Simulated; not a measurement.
# Si4: single points with varied inputs, part 2 of 2

Gaussian basis; the settings change from run to run. The steps go on from the part before.

## Step 7: SVWN5/def2-TZVPD

Set apart from the defaults: unrestricted orbitals, relativity set to none.

File in.yaml:

```yaml
crystal:
  periodic: [false, false, false]
  atoms:
    - {symbol: Si, position_ang: [1.067466, -0.501881, 1.579597]}
    - {symbol: Si, position_ang: [-0.860313, 0.422166, 0.715518]}
    - {symbol: Si, position_ang: [-1.066093, 0.504722, -1.579622]}
    - {symbol: Si, position_ang: [0.858939, -0.424998, -0.715494]}
basis:
  gaussian: {orbitals: def2-TZVPD}
magnetization: {spin_polarized: true, initial_magnetization: 0}
hamiltonian: {xc: {name: SVWN5}, pseudopotentials: {relativity: none}}
output: {forces: true}
```

Command:

```bash
$ dft run in.yaml --threads 4 --pin off --events-out ev --progress --plain --max-ram 10444MiB
```

Standard output:

```text
Functional definition: SVWN5
  name "SVWN5"
  cite "Dirac, Proc. Camb. Phil. Soc. 26, 376 (1930) doi:10.1017/S0305004100016108"
  cite "Slater, Phys. Rev. 81, 385 (1951) doi:10.1103/PhysRev.81.385"
  cite "Vosko, Wilk & Nusair, Can. J. Phys. 58, 1200 (1980) doi:10.1139/p80-159"
  exchange = slater_x
  correlation = vwn5_c
1100 factors; their error is unknown
mean field evaluation 1: about -31380.5134 eV, gradient 2.3e1 eV
mean field evaluation 2: about -31372.3025 eV, gradient 3.9e1 eV
mean field evaluation 4: about -31384.4830 eV, gradient 2.7e0 eV
mean field evaluation 8: about -31384.5268 eV, gradient 2.5e-2 eV
mean field evaluation 16: about -31384.5183 eV, gradient 6.9e-5 eV
mean field evaluation 32: about -31379.3962 eV, gradient 9.2e-2 eV
mean field evaluation 64: about -31383.0313 eV, gradient 1.3e0 eV
mean field evaluation 96: about -31384.2790 eV, gradient 3.3e0 eV
mean field -31384.51825823 eV, -1153.3597727994 hartree, gradient 1.2e-5 eV, S^2 0.000000; 9 other end points of the search recorded, 0 dependent functions left out
the calculation of the forces begins
reference -31384.51829246 eV, -1153.3597740572 hartree; 28, 28 occupied and 144, 144 virtual orbitals, 1100 factors
Total energy: -31384.51829246 eV, -1153.3597740572 hartree
Atom 0 at     1.067466    -0.501881     1.579597 Å, force     0.000282    -0.000485     0.000626 eV/Å
Atom 1 at    -0.860313     0.422166     0.715518 Å, force     0.062187    -0.030288    -0.051648 eV/Å
Atom 2 at    -1.066093     0.504722    -1.579622 Å, force    -0.000560    -0.000088    -0.000620 eV/Å
Atom 3 at     0.858939    -0.424998    -0.715494 Å, force    -0.061909     0.030861     0.051643 eV/Å
Dipole moment:    -0.000502    -0.001034     0.000009 e Å
```

It took 8 s on 4 threads of Arm Neoverse V1, shared host; peak memory 0.49 GiB.

Largest force 0.086 eV/Å, dipole 0.01 D, ⟨S²⟩ 0.000.

## Step 8: revPBE/def2-SVP

This run has a grid of angular degree 47, a point charge of 0.50 e beside it.

File in.yaml:

```yaml
crystal:
  periodic: [false, false, false]
  atoms:
    - {symbol: Si, position_ang: [1.067466, -0.501881, 1.579597]}
    - {symbol: Si, position_ang: [-0.860313, 0.422166, 0.715518]}
    - {symbol: Si, position_ang: [-1.066093, 0.504722, -1.579622]}
    - {symbol: Si, position_ang: [0.858939, -0.424998, -0.715494]}
basis:
  gaussian: {orbitals: def2-SVP, final_grid: {core_spheres: 20, valence_spheres: 16, degree: 47}, point_charges: [{charge: 0.50, position_ang: [4.437, 0.118, -0.919]}]}
hamiltonian: {xc: {name: revPBE}}
```

Launched as before.

Standard output:

```text
Functional definition: revPBE
  name "revPBE"
  cite "Zhang & Yang, Phys. Rev. Lett. 80, 890 (1998) doi:10.1103/PhysRevLett.80.890"
  cite "Perdew, Burke & Ernzerhof, Phys. Rev. Lett. 77, 3865 (1996) doi:10.1103/PhysRevLett.77.3865"
  parameter kappa = 1.245
  parameter beta = 0.06672455060314922
  exchange = pbe_x(kappa = kappa, mu = beta*pi^2/3)
  correlation = pbe_c(beta = beta)
784 factors; their error is unknown
mean field evaluation 1: about -31489.9778 eV, gradient 2.1e1 eV
mean field evaluation 2: about -31481.5571 eV, gradient 4.6e1 eV
mean field evaluation 4: about -31491.8049 eV, gradient 5.1e0 eV
mean field evaluation 8: about -31491.8158 eV, gradient 1.2e-1 eV
mean field evaluation 16: about -31491.8159 eV, gradient 4.1e-5 eV
mean field -31491.81587138 eV, -1157.3028873538 hartree, gradient 4.1e-5 eV, S^2 0.000000; 0 other end points of the search recorded, 0 dependent functions left out
reference -31491.81590669 eV, -1157.3028886515 hartree; 28, 28 occupied and 44, 44 virtual orbitals, 784 factors
Total energy: -31491.81590669 eV, -1157.3028886515 hartree
```

Run time: 0.75 s. Hardware: 4 threads of Arm Neoverse V1, shared host.

## Step 9: PBE0-DH/aug-cc-pVTZ

Set apart from the defaults: charge +1, multiplicity 2, high accuracy, the search for lower states set to off.

File in.yaml:

```yaml
crystal:
  periodic: [false, false, false]
  atoms:
    - {symbol: Si, position_ang: [1.067466, -0.501881, 1.579597]}
    - {symbol: Si, position_ang: [-0.860313, 0.422166, 0.715518]}
    - {symbol: Si, position_ang: [-1.066093, 0.504722, -1.579622]}
    - {symbol: Si, position_ang: [0.858939, -0.424998, -0.715494]}
basis:
  gaussian: {orbitals: aug-cc-pVTZ}
total_charge: 1
magnetization: {spin_polarized: true, initial_magnetization: 1}
hamiltonian: {xc: {name: PBE0-DH}}
accuracy: high
scf: {lower_state_search: off}
```

The command is unchanged.

Standard output:

```text
Functional definition: PBE0-DH
  name "PBE0-DH"
  cite "Brémond & Adamo, J. Chem. Phys. 135, 024106 (2011) doi:10.1063/1.3604569"
  cite "Perdew, Burke & Ernzerhof, Phys. Rev. Lett. 77, 3865 (1996) doi:10.1103/PhysRevLett.77.3865"
  parameter a = 1/2
  parameter c = 1/8
  exchange = (1 - a)*pbe_x + a*exact_x
  correlation = (1 - c)*pbe_c + c*(mp2_os + mp2_ss)
these checks for a lower state are left out or cut short: stability, starts, cluster_reference, orbital_swaps, neighbouring_geometries, increment
2941 factors; integrals over basis functions are off by at most 3.2e-9 eV
mean field evaluation 1: about -31478.1963 eV, gradient 2.6e1 eV
mean field evaluation 2: about -31478.7726 eV, gradient 2.5e1 eV
mean field evaluation 4: about -31483.2901 eV, gradient 1.7e0 eV
mean field evaluation 8: about -31483.3483 eV, gradient 2.1e-1 eV
mean field evaluation 16: about -31483.3494 eV, gradient 5.6e-4 eV
mean field evaluation 32: about -31483.3494 eV, gradient 8.8e-8 eV
mean field -31483.34942715 eV, -1156.9917512671 hartree, gradient 4.8e-8 eV, S^2 0.781448; 0 other end points of the search recorded, 0 dependent functions left out
20 core orbitals not correlated: weight in the atoms' cores, before any rotation towards them, 1.000 or more for the frozen orbitals, at most 0.000 for the correlated occupied ones
reference -31483.34943089 eV, -1156.9917514045 hartree; 8, 7 occupied and 172, 173 virtual orbitals, 2941 factors
second order -15.29438078 eV of doubles, -0.00000000 eV of singles
Total energy: -31485.26122849 eV, -1157.0620086704 hartree
Checks for a lower state left out: stability, starts, cluster_reference, orbital_swaps, neighbouring_geometries, increment
```

It took 17 s on 4 threads of Arm Neoverse V1, shared host; peak memory 1.1 GiB.

⟨S²⟩ 0.781.

## Step 10: B2GP-PLYP/def2-TZVP

Options: charge -1, multiplicity 2.

Changes to in.yaml since step 9:

```diff
@@ -8,7 +8,6 @@
 basis:
-  gaussian: {orbitals: aug-cc-pVTZ}
-total_charge: 1
+  gaussian: {orbitals: def2-TZVP}
+total_charge: -1
 magnetization: {spin_polarized: true, initial_magnetization: 1}
-hamiltonian: {xc: {name: PBE0-DH}}
-accuracy: high
-scf: {lower_state_search: off}
+hamiltonian: {xc: {name: B2GP-PLYP}}
+output: {forces: true}
```

Same command.

Standard output:

```text
Functional definition: B2GP-PLYP
  name "B2GP-PLYP"
  cite "Karton, Tarnopolsky, Lamère, Schatz & Martin, J. Phys. Chem. A 112, 12868 (2008) doi:10.1021/jp801805p"
  cite "Becke, Phys. Rev. A 38, 3098 (1988) doi:10.1103/PhysRevA.38.3098"
  cite "Lee, Yang & Parr, Phys. Rev. B 37, 785 (1988) doi:10.1103/PhysRevB.37.785"
  parameter a = 0.65
  parameter c = 0.36
  exchange = (1 - a)*b88_x + a*exact_x
  correlation = (1 - c)*lyp_c + c*(mp2_os + mp2_ss)
888 factors; integrals over basis functions are off by at most 1.2e-3 eV
mean field evaluation 1: about -31486.7310 eV, gradient 5.5e0 eV
mean field evaluation 2: about -31487.0919 eV, gradient 5.7e0 eV
mean field evaluation 4: about -31487.6176 eV, gradient 1.6e0 eV
mean field evaluation 8: about -31487.6528 eV, gradient 2.0e-1 eV
mean field evaluation 16: about -31487.6542 eV, gradient 4.3e-4 eV
mean field evaluation 32: about -31486.6766 eV, gradient 4.0e0 eV
mean field -31487.65424338 eV, -1157.1499503456 hartree, gradient 3.5e-6 eV, S^2 0.812417; 4 other end points of the search recorded, 0 dependent functions left out
20 core orbitals not correlated: weight in the atoms' cores, before any rotation towards them, 1.000 or more for the frozen orbitals, at most 0.000 for the correlated occupied ones
reference -31487.65433327 eV, -1157.1499536490 hartree; 9, 8 occupied and 119, 120 virtual orbitals, 888 factors
second order -14.48483089 eV of doubles, -0.00000000 eV of singles
the calculation of the forces begins
Total energy: -31492.86887239 eV, -1157.3415844272 hartree
Atom 0 at     1.067466    -0.501881     1.579597 Å, force     0.163281    -0.080606     0.243889 eV/Å
Atom 1 at    -0.860313     0.422166     0.715518 Å, force     0.212796    -0.101255    -0.175973 eV/Å
Atom 2 at    -1.066093     0.504722    -1.579622 Å, force    -0.166101     0.074795    -0.243836 eV/Å
Atom 3 at     0.858939    -0.424998    -0.715494 Å, force    -0.209977     0.107067     0.175920 eV/Å
Dipole moment:    -0.000436    -0.000899     0.000008 e Å
```

Wall time 13 s (4 threads of Arm Neoverse V1, shared host); peak memory 0.79 GiB.

Largest force 0.304 eV/Å, ⟨S²⟩ 0.812.

## Step 11: All runs side by side

```csv
level,charge,multiplicity,geometry,functions,energy (eV),time
rPW86-PBE/def2-SVPD,0,1,relaxed,96,-31524.697,7 s
PBE/def2-TZVP,0,1,shaken,148,-31492.821,1.6 s
CAM-B3LYP/aug-cc-pVDZ,-1,2,relaxed,108,-31510.030,2.2 s
PBE0/def2-mTZVPP,0,1,"relaxed, point charge",108,-31495.697,1.2 s
r2SCANh/def2-SVPD,0,1,relaxed,96,-31494.998,1.8 s
SVWN5/def2-TZVPD,0,1,relaxed,172,-31384.518,8 s
revPBE/def2-SVP,0,1,"relaxed, point charge",72,-31491.816,0.75 s
PBE0-DH/aug-cc-pVTZ,1,2,relaxed,200,-31485.261,17 s
B2GP-PLYP/def2-TZVP,-1,2,relaxed,148,-31492.869,13 s
```

## Step 12: Outcome

This closing draws on all 2 parts.

| quantity | value |
| --- | --- |
| runs | 9 |
| quickest | revPBE/def2-SVP, 0.75 s |
| slowest | PBE0-DH/aug-cc-pVTZ, 17 s |
| spread of total energies, same state and geometry | 140.2 eV |
| dipole, same state and geometry | 0.01 to 0.01 D |

What this shows: Run time spans a factor of 22, from revPBE/def2-SVP to PBE0-DH/aug-cc-pVTZ. The jobs differ in tasks and options as well as level. Total energies at one charge and spin differ by 140 eV between levels, so only differences within one level mean anything. At the PBE0-D4/def2-TZVP geometry and in the same state, runs without warnings or point charges leave forces up to 0.64 eV/Å (rPW86-PBE/def2-SVPD), against 3.4 eV/Å where the atoms were moved.
